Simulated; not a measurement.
# AlGaN2: the cost of one run

Method: DFT LDA, scalar-relativistic, plane waves, PAW.

**1. The starting structure**

The structure is trigonal, space group P3m1 (No. 156). The conventional cell has a = 3.119 Å, b = 3.119 Å, c = 5.052 Å, α = 90.00°, β = 90.00°, γ = 120.00°. Al (site symmetry 3m) has 4 N at 1.88 to 1.89 Å as nearest neighbours. Ga (site symmetry 3m) has 4 N at 1.92 to 1.94 Å as nearest neighbours. N (site symmetry 3m) has 3 Al at 1.89 Å and 1 Ga at 1.94 Å as nearest neighbours. N (site symmetry 3m) has 1 Al at 1.88 Å and 3 Ga at 1.92 Å as nearest neighbours.

Structure file:

```cif
data_structure
_symmetry_space_group_name_H-M 'P3m1'
_symmetry_Int_Tables_number 156
_cell_length_a 3.1194
_cell_length_b 3.1194
_cell_length_c 5.0521
_cell_angle_alpha 90.000
_cell_angle_beta 90.000
_cell_angle_gamma 120.000
_cell_volume 42.57
loop_
_atom_site_label
_atom_site_type_symbol
_atom_site_symmetry_multiplicity
_atom_site_Wyckoff_symbol
_atom_site_fract_x
_atom_site_fract_y
_atom_site_fract_z
_atom_site_occupancy
Al1 Al 1 a 0.00000 0.00000 0.99952 1
Ga1 Ga 1 c 0.66667 0.33333 0.49720 1
N1 N 1 c 0.66667 0.33333 0.11284 1
N2 N 1 a 0.00000 0.00000 0.62684 1
```

It goes back to an entry of the Materials Project, which need not be the stable form.

It is the result of an earlier relaxation at this level (volume 10.64 Å³/atom; gap on the mesh: 3.09 eV).

**2. Zero of energy**

Reference values: F = -4971.9219 eV; pressure 0.00 GPa; largest force 0.001 eV/Å; gap on the mesh 3.09 eV. It was computed beforehand with the settings of the runs below.

**3. The scan: an energy map of one atom**

Atom 2 (Ga) is moved by p along (0.707, 0.707, 0.000) and q along (0.000, 0.000, 1.000) (Å), all else fixed; its images in the other cells move with it. Points alike by symmetry are run once.

**4. At p = -0.450, q = -0.450**

Input file input.yaml:

```yaml
crystal:
  lattice:
    - [3.1194019683, 0.0, 0.0]
    - [-1.5597009841, 2.7014813491, 0.0]
    - [0.0, 0.0, 5.0520929712]
  atoms:
    - { symbol: Al, position: [0.0, 0.0, 0.9995151741] }
    - { symbol: Ga, position: [0.505767306, 0.2155468264, 0.4081316886] }
    - { symbol: "N", position: [0.6666666667, 0.3333333333, 0.1128430099] }
    - { symbol: "N", position: [0.0, 0.0, 0.6268381424] }
basis:
  ecutwfc: 420
kpoints:
  mp_grid: { grid: [12, 12, 6] }
hamiltonian:
  xc: lda
scf:
  occupations: { method: gaussian, width: 0.05 }
output:
  forces: true
  stress: true
  eigenvalues: true
```

Command:

```bash
$ dft run input.yaml --threads 2 --pin off --max-ram 5120MiB --backend cpu --events-out ev --progress --plain --runs-dir out
```

What time and memory should one allow on 2 threads of Intel Xeon at 2.50GHz (Skylake/Cascade Lake), shared host?

About 40 s, with a peak of 0.61 GiB.
